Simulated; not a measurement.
# P: rattled cells, part 2 of 2

Aim: for P, compute energies and forces of randomly disturbed cells.

DFT PBEsol, scalar-relativistic, plane waves, PAW.

### 8 At rms move = 0.099 Å

The input, input.yaml:

```yaml
crystal:
  lattice:
    - [1.6744321298, -5.1243626165, 0.0435101433]
    - [1.6385414959, 5.1127925621, -0.0074249284]
    - [0.0456547981, -0.020774392, 4.2169885522]
  atoms:
    - { symbol: P, position: [0.0899530371, 0.9006008463, 0.9092903709] }
    - { symbol: P, position: [0.6222448747, 0.4072433658, 0.5768377406] }
    - { symbol: P, position: [0.9072505745, 0.1170523287, 0.0712694085] }
    - { symbol: P, position: [0.3805515136, 0.5751034592, 0.4426024801] }
basis:
  ecutwfc: 420
kpoints:
  mp_grid: { grid: [16, 16, 12] }
hamiltonian:
  xc: pbesol
scf:
  occupations: { method: gaussian, width: 0.15 }
output:
  forces: true
  stress: true
  eigenvalues: true
```

Launch:

```bash
$ dft run input.yaml --threads 2 --pin off --max-ram 5120MiB --backend cpu --events-out ev --progress --plain --runs-dir out
```

What it wrote:

```text
Warning: RAYON_NUM_THREADS=2 ignored (pool sized by the plan → 2); use --threads N
Engine: dft, x86_64-unknown-linux-gnu
Pseudopotentials: kind: paw
Pseudopotential: P, paw, valence charge 5, recommended cutoff 420 eV (normal), P.paw
Functional definition: PBEsol
  exchange = pbesol_x
  correlation = pbesol_c
Crystal: 4 atoms, lattice volume = 71.499 Å³
Basis set: ecut = 420 eV, 1387 PW (Γ), exchange–correlation on 80×72×60 points (8 copies of the dense FFT grid, shifted against one another)
Bands: 14, of which v1, the nominal top of the filled ones, is band 10 counted from 1 (9 counted from 0)
Symmetry: 1 space group operations
Space group: P1 (ITA 1), of the structure as read, at distance tolerance 4.2e-5 Å
k-points: 1540 of 3072 (time reversal used)
Non-local potential: P, projectors of the file, l = 0: 2, l = 1: 2, l = 2: 2
PAW form: soft (Blöchl's): semilocal exchange-correlation on the pseudo side does not see the compensation charge
PAW frozen core: P, regenerated for the run's functional, and the local potential with it (the file was generated under x = pbe(κ = 0.804, μ = 0.2195149727645171), c = pbe(β = 0.06672455060314922))
PAW one-centre angular grid: P, 110 points (default); XC on 64 Gauss nodes
Initial density: superposition of atomic densities (neutral atoms: chi_scale 0, normalization atom), corrected by the library's trained network
Initial wavefunctions: pseudopotential atomic-orbital guess
Functional: x = pbesol(κ = 0.804, μ = 0.12345679012345678), c = pbesol(β = 0.046)
SCF iter   1: F=—  HF=-2959.920329 eV  |F-HF|=—  |Δ(HF+E_count)|=         —  Δρ=4.05e-3  dr2=1.11e-2  ethr=1.77e-3  ⟨swp⟩=7.4  Hψ=157106  notcnv=0
preconditioner: auto → Kerker (q_TF=auto, 2.206 Å⁻¹)  [metal: Δε(μ)=0.008 eV  Ē_g=9.064 eV  σ=0.150 eV  W_gap=0.03  n_scr=12 (ndim 8)  ℏωp=19.6 eV  f_vac=0.000  D(μ)=0.18/eV (n_scr^D=0)]
SCF iter   2: F=—  HF=-2959.918734 eV  |F-HF|=—  |Δ(HF+E_count)|=   1.60e-3  Δρ=2.44e-3  dr2=4.19e-3  ethr=5.56e-5  ⟨swp⟩=2.1  Hψ=43714  notcnv=0
SCF iter   3: F=—  HF=-2959.918094 eV  |F-HF|=—  |Δ(HF+E_count)|=   6.40e-4  Δρ=3.76e-4  dr2=1.74e-4  ethr=2.10e-5  ⟨swp⟩=2.5  Hψ=35010  notcnv=0
SCF iter   4: F=—  HF=-2959.918078 eV  |F-HF|=—  |Δ(HF+E_count)|=   1.56e-5  Δρ=1.81e-4  dr2=4.40e-5  ethr=8.70e-7  ⟨swp⟩=2.8  Hψ=35097  notcnv=0
SCF iter   5: F=—  HF=-2959.918075 eV  |F-HF|=—  |Δ(HF+E_count)|=   3.28e-6  Δρ=2.88e-5  dr2=9.27e-7  ethr=2.20e-7  ⟨swp⟩=2.0  Hψ=31946  notcnv=0
SCF iter   6: F=—  HF=-2959.918075 eV  |F-HF|=—  |Δ(HF+E_count)|=   1.13e-8  Δρ=8.62e-6  dr2=1.11e-7  ethr=5.00e-10  ⟨swp⟩=9.6  Hψ=140292  notcnv=0
SCF iter   7: F=-2959.918075 eV  HF=-2959.918075 eV  |F-HF|=4.69e-9  |Δ(HF+E_count)|=   1.01e-8  Δρ=2.79e-6  dr2=9.30e-9  ethr=5.00e-10  ⟨swp⟩=5.0  Hψ=75402  notcnv=0
SCF 1 converged in 7 iterations: F = -2959.918075 eV  dr2 = 9.30e-9
SCF converged after 7 iterations
Free energy (F): -2959.918075 eV
Harris-Foulkes:  -2959.918075 eV  (|F-HF|=4.69e-9)
Internal energy: -2959.916168 eV  (E = F + TS)
E sigma→0 (E₀):  -2959.917121 eV
Entropy (-TS):   -0.001907 eV (-0.477 meV/atom)
Fermi energy:    8.256698 eV
--- Per-component energies (eV) ---
  E_band       = 28.251744
  E_kinetic    = 283.754961
  E_local      = -255.864852  (includes V_loc(G=0)·N_el)
  E_nonlocal   = 136.809401
  E_hartree    = 69.114292
  E_xc         = -244.940196
  E_vxc        = -243.994833  (∫ρ·V_xc dr)
  E_paw        = -2216.597530  (= ΣΔE_a)
  E_vpaw       = -30.682262  (= ΣTr[D̂ρ^β])
  E_aug_tail   = 0.000013  (compensation charges beyond the density's cutoff)
  E_ewald      = -732.376642
  E_core_change = 0.184384  (= ΣΔE_core)
  E_smearing   = -0.001907  (= −TS)
  E_closure    = 0.000000  (closes the sum)
  Σ components = -2959.918075   (vs F -2959.918075, Δ=0.00e0)
--- Forces (eV/Å), atoms counted from 1 ---
  atom   1  P      0.37819799    -1.22260264     0.99014707
  atom   2  P     -0.54842135    -0.50428211    -0.80584446
  atom   3  P     -0.61338112     1.10100666     0.88191643
  atom   4  P      0.78360426     0.62588031    -1.06621877
  max |Σ_I F_I| component: 2.22e-6 eV/Å
--- Stress (GPa, compression-positive) ---
        1.714477       0.923241       1.442817
        0.923241       7.909507      -0.215512
        1.442817      -0.215512       1.584176
  P = ⅓ Tr σ = 3.7361 GPa (37.361 kbar)
--- Band table (eV; the first three rows and the last of 1540) ---
  k-point 0: bands = ["-7.9972", "-4.3366", "-1.3883", "0.9838", "2.9123", "3.9121", "4.1305", "5.4351", "5.9729", "6.9340", "9.0811", "9.5388", "10.2423", "11.3455"]
  k-point 1: bands = ["-7.9527", "-4.4004", "-1.4497", "0.9943", "3.1074", "3.7043", "3.9570", "5.7540", "6.1091", "6.6883", "9.0283", "9.9166", "10.2070", "11.2040"]
  k-point 2: bands = ["-7.8203", "-4.6012", "-1.5494", "0.9905", "3.0167", "3.6803", "4.0489", "5.8442", "6.0687", "6.8483", "9.1023", "10.0432", "10.6360", "10.8959"]
  k-point 1539: bands = ["-6.6331", "-5.9242", "-1.8904", "-1.2455", "4.5090", "5.3827", "5.5037", "5.8705", "6.7821", "7.0780", "9.5875", "9.6847", "10.8363", "11.1133"]
```

Wall time 37 s (2 threads of AMD EPYC 9R45 (Zen 5), shared host); peak memory 1.9 GiB.

### 9 rms move = 0.113 Å

The input, input.yaml:

```yaml
crystal:
  lattice:
    - [1.6541852315, -5.1570118234, -0.0100576218]
    - [1.798795021, 5.2036296437, -0.0208834512]
    - [-0.0391464605, -0.0044154257, 4.1198158136]
  atoms:
    - { symbol: P, position: [0.0777329401, 0.860526472, 0.9556444824] }
    - { symbol: P, position: [0.6398692252, 0.4324168095, 0.5596402398] }
    - { symbol: P, position: [0.8798004769, 0.1003261783, 0.0681711988] }
    - { symbol: P, position: [0.4025973578, 0.6067305402, 0.416544079] }
basis:
  ecutwfc: 420
kpoints:
  mp_grid: { grid: [16, 16, 12] }
hamiltonian:
  xc: pbesol
scf:
  occupations: { method: gaussian, width: 0.15 }
output:
  forces: true
  stress: true
  eigenvalues: true
```

Launch:

```bash
$ dft run input.yaml --threads 2 --pin off --max-ram 5120MiB --backend cpu --events-out ev --progress --plain --runs-dir out
```

What it wrote:

```text
Warning: RAYON_NUM_THREADS=2 ignored (pool sized by the plan → 2); use --threads N
[... 6 set-up lines as earlier in the session ...]
Crystal: 4 atoms, lattice volume = 73.673 Å³
Basis set: ecut = 420 eV, 1437 PW (Γ), exchange–correlation on 80×80×60 points (8 copies of the dense FFT grid, shifted against one another)
Bands: 14, of which v1, the nominal top of the filled ones, is band 10 counted from 1 (9 counted from 0)
[... 2 set-up lines as earlier in the session ...]
k-points: 1540 of 3072 (time reversal used)
[... 7 set-up lines as earlier in the session ...]
SCF iter   1: F=—  HF=-2959.750717 eV  |F-HF|=—  |Δ(HF+E_count)|=         —  Δρ=3.85e-3  dr2=1.09e-2  ethr=1.77e-3  ⟨swp⟩=7.3  Hψ=155789  notcnv=0
preconditioner: auto → Kerker (q_TF=auto, 2.195 Å⁻¹)  [metal: Δε(μ)=0.001 eV  Ē_g=8.666 eV  σ=0.150 eV  W_gap=0.00  n_scr=12 (ndim 8)  ℏωp=19.3 eV  f_vac=0.000  D(μ)=0.44/eV (n_scr^D=0)]
SCF iter   2: F=—  HF=-2959.749118 eV  |F-HF|=—  |Δ(HF+E_count)|=   1.60e-3  Δρ=2.28e-3  dr2=3.95e-3  ethr=5.45e-5  ⟨swp⟩=2.0  Hψ=43309  notcnv=0
SCF iter   3: F=—  HF=-2959.748498 eV  |F-HF|=—  |Δ(HF+E_count)|=   6.20e-4  Δρ=3.09e-4  dr2=1.21e-4  ethr=1.98e-5  ⟨swp⟩=2.6  Hψ=36801  notcnv=0
SCF iter   4: F=—  HF=-2959.748491 eV  |F-HF|=—  |Δ(HF+E_count)|=   6.98e-6  Δρ=1.27e-4  dr2=2.28e-5  ethr=6.04e-7  ⟨swp⟩=2.8  Hψ=34365  notcnv=0
SCF iter   5: F=—  HF=-2959.748491 eV  |F-HF|=—  |Δ(HF+E_count)|=   3.79e-7  Δρ=2.58e-5  dr2=8.24e-7  ethr=1.14e-7  ⟨swp⟩=2.3  Hψ=33532  notcnv=0
SCF iter   6: F=—  HF=-2959.748491 eV  |F-HF|=—  |Δ(HF+E_count)|=   1.95e-8  Δρ=8.45e-6  dr2=1.04e-7  ethr=5.00e-10  ⟨swp⟩=9.1  Hψ=139018  notcnv=0
SCF iter   7: F=-2959.748491 eV  HF=-2959.748491 eV  |F-HF|=2.43e-9  |Δ(HF+E_count)|=   1.67e-8  Δρ=2.53e-6  dr2=6.97e-9  ethr=5.00e-10  ⟨swp⟩=5.0  Hψ=81162  notcnv=0
SCF 1 converged in 7 iterations: F = -2959.748491 eV  dr2 = 6.97e-9
SCF converged after 7 iterations
Free energy (F): -2959.748491 eV
Harris-Foulkes:  -2959.748491 eV  (|F-HF|=2.43e-9)
Internal energy: -2959.743599 eV  (E = F + TS)
E sigma→0 (E₀):  -2959.746045 eV
Entropy (-TS):   -0.004892 eV (-1.223 meV/atom)
Fermi energy:    7.789145 eV
--- Per-component energies (eV) ---
  E_band       = 26.159416
  E_kinetic    = 276.981730
  E_local      = -231.466151  (includes V_loc(G=0)·N_el)
  E_nonlocal   = 135.823462
  E_hartree    = 57.926395
  E_xc         = -242.273019
  E_vxc        = -240.594352  (∫ρ·V_xc dr)
  E_paw        = -2216.270105  (= ΣΔE_a)
  E_vpaw       = -30.438314  (= ΣTr[D̂ρ^β])
  E_aug_tail   = 0.000013  (compensation charges beyond the density's cutoff)
  E_ewald      = -740.650307
  E_core_change = 0.184384  (= ΣΔE_core)
  E_smearing   = -0.004892  (= −TS)
  E_closure    = -0.000000  (closes the sum)
  Σ components = -2959.748491   (vs F -2959.748491, Δ=0.00e0)
--- Forces (eV/Å), atoms counted from 1 ---
  atom   1  P      1.20766690     0.67545347    -0.93328278
  atom   2  P     -1.11052605    -0.46613425     0.59604050
  atom   3  P      0.19634925    -0.70701638    -0.25881753
  atom   4  P     -0.29349117     0.49769330     0.59605564
  max |Σ_I F_I| component: 4.16e-6 eV/Å
--- Stress (GPa, compression-positive) ---
       -4.621961      -1.019680       2.906523
       -1.019680      -1.998759       1.525073
        2.906523       1.525073      -3.693445
  P = ⅓ Tr σ = -3.4381 GPa (-34.381 kbar)
--- Band table (eV; the first three rows and the last of 1540) ---
  k-point 0: bands = ["-7.7137", "-4.2645", "-1.1332", "0.9015", "2.7774", "3.5266", "3.7406", "4.9870", "5.8126", "6.7150", "8.6322", "9.2353", "9.5126", "11.5945"]
  k-point 1: bands = ["-7.6665", "-4.2940", "-1.2586", "0.9194", "2.8975", "3.2654", "3.7409", "5.2482", "5.9533", "6.5047", "8.5906", "9.2997", "9.7421", "11.3846"]
  k-point 2: bands = ["-7.5261", "-4.4067", "-1.5090", "0.9488", "2.4398", "3.5751", "3.8419", "5.4841", "5.9123", "6.5497", "8.6706", "9.1709", "10.3265", "10.9411"]
  k-point 1539: bands = ["-6.2293", "-5.5354", "-2.2948", "-1.4637", "4.2353", "5.0697", "5.3229", "5.9270", "6.5218", "6.8665", "8.4667", "9.1887", "9.8154", "10.4019"]
```

It took 38 s on 2 threads of AMD EPYC 9R45 (Zen 5), shared host; peak memory 1.9 GiB.

### 10 The same system, input altered

input.yaml: that of step 9 with these lines changed.

```diff
@@ -13,3 +13,3 @@
 kpoints:
-  mp_grid: { grid: [16, 16, 12] }
+  mp_grid: { grid: [16, 15, 13] }
 hamiltonian:
@@ -18,5 +18,6 @@
   occupations: { method: gaussian, width: 0.15 }
+  max_iter: 80
 output:
   forces: true
+  eigenvalues: true
   stress: true
-  eigenvalues: true
```

Launch:

```bash
$ dft run input.yaml --threads 2 --pin off --max-ram 5120MiB --backend cpu --events-out ev --progress --plain --runs-dir out
```

What it wrote:

```text
Warning: RAYON_NUM_THREADS=2 ignored (pool sized by the plan → 2); use --threads N
[... 6 set-up lines as earlier in the session ...]
Crystal: 4 atoms, lattice volume = 73.673 Å³
Basis set: ecut = 420 eV, 1437 PW (Γ), exchange–correlation on 80×80×60 points (8 copies of the dense FFT grid, shifted against one another)
Bands: 14, of which v1, the nominal top of the filled ones, is band 10 counted from 1 (9 counted from 0)
[... 2 set-up lines as earlier in the session ...]
k-points: 1561 of 3120 (time reversal used)
[... 7 set-up lines as earlier in the session ...]
SCF iter   1: F=—  HF=-2959.750701 eV  |F-HF|=—  |Δ(HF+E_count)|=         —  Δρ=3.85e-3  dr2=1.09e-2  ethr=1.77e-3  ⟨swp⟩=7.3  Hψ=158034  notcnv=0
preconditioner: auto → Kerker (q_TF=auto, 2.195 Å⁻¹)  [metal: Δε(μ)=0.002 eV  Ē_g=8.667 eV  σ=0.150 eV  W_gap=0.01  n_scr=12 (ndim 8)  ℏωp=19.3 eV  f_vac=0.000  D(μ)=0.42/eV (n_scr^D=0)]
SCF iter   2: F=—  HF=-2959.749136 eV  |F-HF|=—  |Δ(HF+E_count)|=   1.56e-3  Δρ=2.27e-3  dr2=3.93e-3  ethr=5.43e-5  ⟨swp⟩=2.0  Hψ=44080  notcnv=0
SCF iter   3: F=—  HF=-2959.748520 eV  |F-HF|=—  |Δ(HF+E_count)|=   6.17e-4  Δρ=3.08e-4  dr2=1.21e-4  ethr=1.97e-5  ⟨swp⟩=2.6  Hψ=37199  notcnv=0
SCF iter   4: F=—  HF=-2959.748513 eV  |F-HF|=—  |Δ(HF+E_count)|=   7.08e-6  Δρ=1.26e-4  dr2=2.29e-5  ethr=6.07e-7  ⟨swp⟩=2.8  Hψ=34711  notcnv=0
SCF iter   5: F=—  HF=-2959.748513 eV  |F-HF|=—  |Δ(HF+E_count)|=   6.48e-7  Δρ=2.58e-5  dr2=8.27e-7  ethr=1.15e-7  ⟨swp⟩=2.3  Hψ=33908  notcnv=0
SCF iter   6: F=-2959.748513 eV  HF=-2959.748513 eV  |F-HF|=4.74e-8  |Δ(HF+E_count)|=   2.20e-8  Δρ=8.34e-6  dr2=9.99e-8  ethr=5.00e-10  ⟨swp⟩=9.0  Hψ=141120  notcnv=0
SCF 1 converged in 6 iterations: F = -2959.748513 eV  dr2 = 9.99e-8
SCF converged after 6 iterations
Free energy (F): -2959.748513 eV
Harris-Foulkes:  -2959.748513 eV  (|F-HF|=4.74e-8)
Internal energy: -2959.743805 eV  (E = F + TS)
E sigma→0 (E₀):  -2959.746159 eV
Entropy (-TS):   -0.004708 eV (-1.177 meV/atom)
Fermi energy:    7.791478 eV
--- Per-component energies (eV) ---
  E_band       = 26.157713
  E_kinetic    = 276.981748
  E_local      = -231.465205  (includes V_loc(G=0)·N_el)
  E_nonlocal   = 135.824590
  E_hartree    = 57.924403
  E_xc         = -242.273120
  E_vxc        = -240.594458  (∫ρ·V_xc dr)
  E_paw        = -2216.270311  (= ΣΔE_a)
  E_vpaw       = -30.438456  (= ΣTr[D̂ρ^β])
  E_aug_tail   = 0.000013  (compensation charges beyond the density's cutoff)
  E_ewald      = -740.650307
  E_core_change = 0.184384  (= ΣΔE_core)
  E_smearing   = -0.004708  (= −TS)
  E_closure    = -0.000000  (closes the sum)
  Σ components = -2959.748513   (vs F -2959.748513, Δ=0.00e0)
--- Forces (eV/Å), atoms counted from 1 ---
  atom   1  P      1.20776339     0.67077699    -0.93202717
  atom   2  P     -1.11038944    -0.46910596     0.59531931
  atom   3  P      0.19594365    -0.70237929    -0.25962885
  atom   4  P     -0.29331668     0.50068256     0.59635277
  max |Σ_I F_I| component: 2.57e-5 eV/Å
--- Stress (GPa, compression-positive) ---
       -4.647954      -1.023499       2.914952
       -1.023499      -1.971211       1.522350
        2.914952       1.522349      -3.686493
  P = ⅓ Tr σ = -3.4352 GPa (-34.352 kbar)
--- Band table (eV; the first three rows and the last of 1561) ---
  k-point 0: bands = ["-7.7140", "-4.2646", "-1.1334", "0.9015", "2.7773", "3.5266", "3.7405", "4.9870", "5.8127", "6.7150", "8.6321", "9.2353", "9.5125", "11.5944"]
  k-point 1: bands = ["-7.6737", "-4.2895", "-1.2419", "0.9168", "2.8934", "3.2860", "3.7370", "5.2213", "5.9319", "6.5325", "8.5912", "9.3002", "9.7060", "11.4128"]
  k-point 2: bands = ["-7.5539", "-4.3820", "-1.4719", "0.9475", "2.5315", "3.4961", "3.8193", "5.4626", "5.9829", "6.4671", "8.6494", "9.2036", "10.2304", "11.0128"]
  k-point 1560: bands = ["-7.3334", "-5.1429", "-1.1699", "1.8441", "2.6365", "3.3250", "3.5666", "5.9406", "6.1046", "7.4224", "7.9898", "8.5260", "9.6544", "11.1299"]
```

It took 33 s on 2 threads of AMD EPYC 9R45 (Zen 5), shared host; peak memory 1.9 GiB.

### 11 Can this result be trusted?

This run ends as converged. That alone doesn't make the input a sound one.

The suspect setting: kpoints.mp_grid.grid is [16, 15, 13]. What could go wrong: uneven k-mesh. Here it did no harm, as the sound run's energy shows (within 1 meV an atom).

The way back: set kpoints.mp_grid.grid to [16, 16, 12].

| run | ending | energy change | pressure (GPa) | gap (eV) | force (eV/Å) | cycles | time |
| --- | --- | --- | --- | --- | --- | --- | --- |
| step 9 | converged | 0 | -3.4 | 0.00 | 1.67 | 7 | 38 s |
| altered | converged | 0.0 meV/atom | -3.4 | 0.00 | 1.67 | 6 | 33 s |

Changing the k-point mesh hardly moves the energy: 0.0 meV/atom.

### 12 All points together

Collected from the runs (energy zero: the undisturbed cell):

| rms move (Å) | ΔE (meV/atom) | largest force (eV/Å) | shortest distance (Å) | pressure (GPa) |
| --- | --- | --- | --- | --- |
| 0.000 | 0.0 | 0.00 | 2.23 | 0.0 |
| 0.099 | 57.2 | 1.62 | 2.15 | 3.7 |
| 0.113 | 99.6 | 1.67 | 2.19 | -3.4 |
| 0.209 | 142.0 | 2.22 | 2.13 | -1.6 |
| 0.230 | 423.1 | 2.91 | 2.03 | -4.9 |
| 0.308 | 348.4 | 3.88 | 2.02 | 5.2 |

### 13 Results

This closing draws on all 2 parts.

```
                                                                                  quantity                                                   value
                                                                            costliest cell                423.1 meV/atom at an rms move of 0.230 Å
step 5, run with dispersion d4, mixing.algorithm broyden, mixing.beta 0.1 (against step 4)  -236.4 meV/atom; the pressure goes from 5.2 to 3.1 GPa
                              step 10, run with mp_grid.grid [16, 15, 13] (against step 9)                                 converged, 6 SCF cycles
```

The cost runs from 57.2 to 423.1 meV/atom. Energy over the square of the rms move lies between 3.2 and 8.0 eV/Å² per atom; a harmonic solid under isotropic random moves would keep it roughly constant, while strain and close contacts change it.
